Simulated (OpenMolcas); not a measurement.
# Pm³⁺ among point charges: CASSCF levels and susceptibility

How does a field of 7 point charges split the states of Pm³⁺, and what χT follows?

Program: OpenMolcas 26.06. Level of theory: state-averaged CASSCF, spin-orbit coupling by RASSI with atomic mean-field integrals. These are calculated values, not measurements, unless marked.

### Step 1. The system

| Quantity | Value |
| --- | --- |
| Species | Pm³⁺ (promethium, Z = 61, 58 electrons) |
| Basis | ANO-RCC-VTZP [8s7p5d3f2g1h], 104 functions |
| Scalar Hamiltonian | DKH2, point nucleus |
| Inactive shells | 1s 2s 2p 3s 3p 3d 4s 4p 4d 5s 5p |
| Active space | 4 electrons in 7 orbitals (4f) |
| Some configurations of this space | 4f4 |
| Orbitals | optimised for the highest spin of each parity, averaged over all roots |

The outer shells:

4f4
```
4f [↑ ][↑ ][↑ ][↑ ][  ][  ][  ]
```

The ion sits among 7 point charges of -1 e arranged as a pentagonal bipyramid (D5h), 2.29 Å from the ion, with the axial distance 2.084 Å.

Each step is its own input file, run in one work folder so that later steps find the files of earlier ones. Labels, J, g values, rates, χT and fits are worked out afterwards by a script from the matrices that RASSI stores.

### Step 2. GATEWAY and SEWARD: basis and integrals

a.inp

```
&GATEWAY
Coord
1

Pm 0.0 0.0 0.0
Basis=ANO-RCC-VTZP
Group=NoSym
NoMove
AngMom=0.0 0.0 0.0
AMFI
XField
7 Angstrom 0
2.290000 0.000000 0.000000 -1.000000
0.707649 2.177919 0.000000 -1.000000
-1.852649 1.346028 0.000000 -1.000000
-1.852649 -1.346028 0.000000 -1.000000
0.707649 -2.177919 0.000000 -1.000000
0.000000 0.000000 2.083900 -1.000000
0.000000 0.000000 -2.083900 -1.000000
&SEWARD
```

The run is started by

```console
> OMP_NUM_THREADS=1 MOLCAS_MEM=2252 MOLCAS_PROJECT=a pymolcas a.inp > a.log
```

Log:

```text
Basis set label: PM.ANO-RCC...8S7P5D3F2G1H.

      Electronic valence basis set:
      ------------------
      Associated Effective Charge  61.000000 au
      Associated Actual Charge     61.000000 au
      Nuclear Model: Point charge

      Shell  nPrim  nBasis  Cartesian Spherical Contaminant
         s      25       8        X
         p      22       7        X
         d      15       5                 X
         f      11       3                 X
         g       4       2                 X
         h       2       1                 X
                  Relativistic Douglas-Kroll-Hess integrals:
                    - DKH order of Hamiltonian: 2
                    - DKH order of Properties : 0
                  Atomic mean-field integrals
```

### Step 3. Reference wave functions, quintets, 35 roots

a.inp

```
&RASSCF
FileOrb=start.orb
Symmetry=1
Spin=5
nActEl=4 0 0
Inactive=27
Ras2=7
CIRoot=35 35 1
SDav=35
CIMx=300
Iter=120 100
PrWF=0.3
OrbListing=Nothing
MaxOrb=0
>>> COPY $Project.JobIph JOB001
```

The run is started by

```console
> OMP_NUM_THREADS=1 MOLCAS_MEM=2252 MOLCAS_PROJECT=a pymolcas a.inp > a.log
```

start.orb holds the contracted functions of the basis, ordered by shell, or the orbitals of the step before.

Log:

```text
Wave function specifications:
      -----------------------------

      Number of closed shell electrons          54
      Number of electrons in active shells       4
      Max number of holes in RAS1 space          0
      Max nr of electrons in RAS3 space          0
      Number of inactive orbitals               27
      Number of active orbitals                  7
      Number of secondary orbitals              70
      Spin quantum number                      2.0
      State symmetry                             1
Orbital specifications:
      -----------------------

      Symmetry species                           1
                                                 a
      Frozen orbitals                            0
      Inactive orbitals                         27
      Active orbitals                            7
      RAS1 orbitals                              0
      RAS2 orbitals                              7
      RAS3 orbitals                              0
      Secondary orbitals                        70
      Deleted orbitals                           0
      Number of basis functions                104
      Number of CSFs                            35
      Number of root(s) required                35
      Iter CI   SX   CI       RASSCF       Energy    max ROT     max BLB   max BLB  Level Ln srch  Step   QN
          iter iter root      energy       change     param      element    value   shift minimum  type update
 Nr of preliminary CI iterations:   1
      Total energies have been shifted. Add               -10000.00 au
        1   1   13    0   -15.67602139    0.00E+00  -9.53E-02   27  43 1 -2.91E-01*  0.23   0.00    SX    NO
        2   1   16    0   -15.79178153   -1.16E-01* -5.07E-02   20  48 1 -1.31E-01*  0.64   0.00    SX    NO
        3   1   15    0   -15.81760782   -2.58E-02*  1.92E-02   21  49 1  5.49E-02*  0.46   0.00    SX    NO
        4   1   15    0   -15.82198117   -4.37E-03* -1.17E-02   20  48 1 -2.77E-02*  0.54   0.00    SX    NO
        5   1   13    0   -15.82312213   -1.14E-03* -3.42E-03   21  49 1  1.37E-02*  0.50   0.68    QN   YES
        6   1   10    0   -15.82346531   -3.43E-04* -2.60E-04   27  40 1  9.91E-04*  0.52   1.02    QN   YES
        7   1   10    0   -15.82346737   -2.06E-06* -1.33E-04   27  40 1  3.47E-04*  0.52   1.51    LS   YES
        8   1    9    0   -15.82346764   -2.66E-07* -2.42E-04   20  48 1 -1.72E-04*  0.52   1.00    QN   YES
        9   1    8    0   -15.82346770   -6.44E-08* -1.21E-04   27  31 1  4.98E-05   0.52   0.92    QN   YES
       10   1    8    0   -15.82346771   -8.63E-09  -1.80E-05   21  49 1  2.11E-05   0.52   0.88    QN   YES
      Convergence after 10 iterations
       11   1    8    0   -15.82346771   -1.40E-09  -1.80E-05   27  31 1  9.13E-06   0.52   0.88    QN   YES
      Natural orbitals and occupation numbers for root  1
      sym 1:   0.735113   0.500000   0.499998   0.529773   0.500002   0.735113   0.500000
      Natural orbitals and occupation numbers for root  2
      sym 1:   0.735113   0.500000   0.500002   0.529773   0.499998   0.735113   0.500000
      Natural orbitals and occupation numbers for root  3
      sym 1:   0.500000   0.000000   1.000000   0.500000   1.000000   0.500000   0.500000
::    RASSCF root number  1 Total energy: -10015.89312551
::    RASSCF root number  2 Total energy: -10015.89312551
::    RASSCF root number  3 Total energy: -10015.89306385
::    RASSCF root number  4 Total energy: -10015.89306383
::    RASSCF root number  5 Total energy: -10015.89272688
::    RASSCF root number  6 Total energy: -10015.89272688
::    RASSCF root number  7 Total energy: -10015.89237290
::    RASSCF root number  8 Total energy: -10015.89237290
::    RASSCF root number  9 Total energy: -10015.89216993
::    RASSCF root number 10 Total energy: -10015.89216993
::    RASSCF root number 11 Total energy: -10015.89210679
::    RASSCF root number 12 Total energy: -10015.89147487
::    RASSCF root number 13 Total energy: -10015.89147487
::    RASSCF root number 14 Total energy: -10015.82435372
::    RASSCF root number 15 Total energy: -10015.82435372
::    RASSCF root number 16 Total energy: -10015.82354771
::    RASSCF root number 17 Total energy: -10015.82329677
::    RASSCF root number 18 Total energy: -10015.82329677
::    RASSCF root number 19 Total energy: -10015.82326940
::    RASSCF root number 20 Total energy: -10015.82326940
::    RASSCF root number 21 Total energy: -10015.82245507
::    RASSCF root number 22 Total energy: -10015.78519260
::    RASSCF root number 23 Total energy: -10015.78488767
::    RASSCF root number 24 Total energy: -10015.78488767
::    RASSCF root number 25 Total energy: -10015.78461113
::    RASSCF root number 26 Total energy: -10015.78461113
::    RASSCF root number 27 Total energy: -10015.78325347
::    RASSCF root number 28 Total energy: -10015.78325347
::    RASSCF root number 29 Total energy: -10015.78277894
::    RASSCF root number 30 Total energy: -10015.78277894
```

### Step 4. CASSCF: triplets, 162 roots

a.inp

```
&RASSCF
FileOrb=start.orb
Symmetry=1
Spin=3
nActEl=4 0 0
Inactive=27
Ras2=7
CIRoot=162 162 1
SDav=210
CIMx=300
Iter=120 100
PrWF=0.3
OrbListing=Nothing
MaxOrb=0
CIOnly
>>> COPY $Project.JobIph JOB002
```

Log:

```text
Wave function specifications:
      -----------------------------

      Number of closed shell electrons          54
      Number of electrons in active shells       4
      Max number of holes in RAS1 space          0
      Max nr of electrons in RAS3 space          0
      Number of inactive orbitals               27
      Number of active orbitals                  7
      Number of secondary orbitals              70
      Spin quantum number                      1.0
      State symmetry                             1
Orbital specifications:
      -----------------------

      Symmetry species                           1
                                                 a
      Frozen orbitals                            0
      Inactive orbitals                         27
      Active orbitals                            7
      RAS1 orbitals                              0
      RAS2 orbitals                              7
      RAS3 orbitals                              0
      Secondary orbitals                        70
      Deleted orbitals                           0
      Number of basis functions                104
      Number of CSFs                           210
      Number of root(s) required               162
      Iter CI   SX   CI       RASSCF       Energy    max ROT     max BLB   max BLB  Level Ln srch  Step   QN
          iter iter root      energy       change     param      element    value   shift minimum  type update
 Nr of preliminary CI iterations:   1
        1   1    0    0-10015.72961615    0.00E+00   0.00E+00   32  66 1 -6.74E-03*  0.00   0.00    SX    NO
      Natural orbitals and occupation numbers for root  1
      sym 1:   0.593850   0.591701   0.537142   0.554546   0.537142   0.593917   0.591701
      Natural orbitals and occupation numbers for root  2
      sym 1:   0.593917   0.591701   0.537142   0.554546   0.537142   0.593850   0.591701
      Natural orbitals and occupation numbers for root  3
      sym 1:   0.583732   0.541565   0.612793   0.523821   0.612793   0.583732   0.541565
::    RASSCF root number  1 Total energy: -10015.81042196
::    RASSCF root number  2 Total energy: -10015.81042196
::    RASSCF root number  3 Total energy: -10015.81031600
::    RASSCF root number  4 Total energy: -10015.81028115
::    RASSCF root number  5 Total energy: -10015.81028115
::    RASSCF root number  6 Total energy: -10015.81019254
::    RASSCF root number  7 Total energy: -10015.81019254
::    RASSCF root number  8 Total energy: -10015.81012124
::    RASSCF root number  9 Total energy: -10015.81012124
::    RASSCF root number 10 Total energy: -10015.81009188
::    RASSCF root number 11 Total energy: -10015.81009188
::    RASSCF root number 12 Total energy: -10015.81003755
::    RASSCF root number 13 Total energy: -10015.81003663
::    RASSCF root number 14 Total energy: -10015.81002983
::    RASSCF root number 15 Total energy: -10015.81002983
::    RASSCF root number 16 Total energy: -10015.78815541
::    RASSCF root number 17 Total energy: -10015.78815541
::    RASSCF root number 18 Total energy: -10015.78814662
::    RASSCF root number 19 Total energy: -10015.78814662
::    RASSCF root number 20 Total energy: -10015.78749850
::    RASSCF root number 21 Total energy: -10015.78749850
::    RASSCF root number 22 Total energy: -10015.78683452
::    RASSCF root number 23 Total energy: -10015.78683452
::    RASSCF root number 24 Total energy: -10015.78654801
::    RASSCF root number 25 Total energy: -10015.78608533
::    RASSCF root number 26 Total energy: -10015.78608499
::    RASSCF root number 27 Total energy: -10015.77926467
::    RASSCF root number 28 Total energy: -10015.77926467
::    RASSCF root number 29 Total energy: -10015.77916771
::    RASSCF root number 30 Total energy: -10015.77915451
```

CIOnly: the orbitals of an earlier block are kept, and only the CI is solved.

### Step 5. Reference wave functions, singlets, 162 roots

a.inp

```
&RASSCF
FileOrb=start.orb
Symmetry=1
Spin=1
nActEl=4 0 0
Inactive=27
Ras2=7
CIRoot=162 162 1
SDav=196
CIMx=300
Iter=120 100
PrWF=0.3
OrbListing=Nothing
MaxOrb=0
CIOnly
>>> COPY $Project.JobIph JOB003
```

The run is started by

```console
> OMP_NUM_THREADS=1 MOLCAS_MEM=2252 MOLCAS_PROJECT=a pymolcas a.inp > a.log
```

Log:

```text
Wave function specifications:
      -----------------------------

      Number of closed shell electrons          54
      Number of electrons in active shells       4
      Max number of holes in RAS1 space          0
      Max nr of electrons in RAS3 space          0
      Number of inactive orbitals               27
      Number of active orbitals                  7
      Number of secondary orbitals              70
      Spin quantum number                      0.0
      State symmetry                             1
Orbital specifications:
      -----------------------

      Symmetry species                           1
                                                 a
      Frozen orbitals                            0
      Inactive orbitals                         27
      Active orbitals                            7
      RAS1 orbitals                              0
      RAS2 orbitals                              7
      RAS3 orbitals                              0
      Secondary orbitals                        70
      Deleted orbitals                           0
      Number of basis functions                104
      Number of CSFs                           196
      Number of root(s) required               162
      Iter CI   SX   CI       RASSCF       Energy    max ROT     max BLB   max BLB  Level Ln srch  Step   QN
          iter iter root      energy       change     param      element    value   shift minimum  type update
 Nr of preliminary CI iterations:   1
        1   1    0    0-10015.66000846    0.00E+00   0.00E+00   34  68 1 -1.18E-02*  0.00   0.00    SX    NO
      Natural orbitals and occupation numbers for root  1
      sym 1:   0.771428   0.135978   0.635471   0.525090   0.635472   0.525090   0.771471
      Natural orbitals and occupation numbers for root  2
      sym 1:   0.771471   0.135978   0.635471   0.525090   0.635472   0.525090   0.771428
      Natural orbitals and occupation numbers for root  3
      sym 1:   0.534979   0.390995   0.686036   0.583488   0.686036   0.534979   0.583488
::    RASSCF root number  1 Total energy: -10015.76019178
::    RASSCF root number  2 Total energy: -10015.76019178
::    RASSCF root number  3 Total energy: -10015.76002436
::    RASSCF root number  4 Total energy: -10015.76002414
::    RASSCF root number  5 Total energy: -10015.75997951
::    RASSCF root number  6 Total energy: -10015.75997951
::    RASSCF root number  7 Total energy: -10015.75996308
::    RASSCF root number  8 Total energy: -10015.75996308
::    RASSCF root number  9 Total energy: -10015.75987986
::    RASSCF root number 10 Total energy: -10015.75987986
::    RASSCF root number 11 Total energy: -10015.75985503
::    RASSCF root number 12 Total energy: -10015.75985503
::    RASSCF root number 13 Total energy: -10015.75970846
::    RASSCF root number 14 Total energy: -10015.75970846
::    RASSCF root number 15 Total energy: -10015.75959310
::    RASSCF root number 16 Total energy: -10015.75959310
::    RASSCF root number 17 Total energy: -10015.75954937
::    RASSCF root number 18 Total energy: -10015.74532785
::    RASSCF root number 19 Total energy: -10015.74488797
::    RASSCF root number 20 Total energy: -10015.74488797
::    RASSCF root number 21 Total energy: -10015.74471725
::    RASSCF root number 22 Total energy: -10015.74471725
::    RASSCF root number 23 Total energy: -10015.73496802
::    RASSCF root number 24 Total energy: -10015.73496802
::    RASSCF root number 25 Total energy: -10015.73434520
::    RASSCF root number 26 Total energy: -10015.73434520
::    RASSCF root number 27 Total energy: -10015.73268247
::    RASSCF root number 28 Total energy: -10015.73268247
::    RASSCF root number 29 Total energy: -10015.73192951
::    RASSCF root number 30 Total energy: -10015.73192951
```

CIOnly: the orbitals of an earlier block are kept, and only the CI is solved.

[end of part 1 of 2]

Time and hardware: the OpenMolcas run behind this took 73 s of wall time on one thread of Arm Neoverse V2. The host was shared with other jobs, which can slow a run.
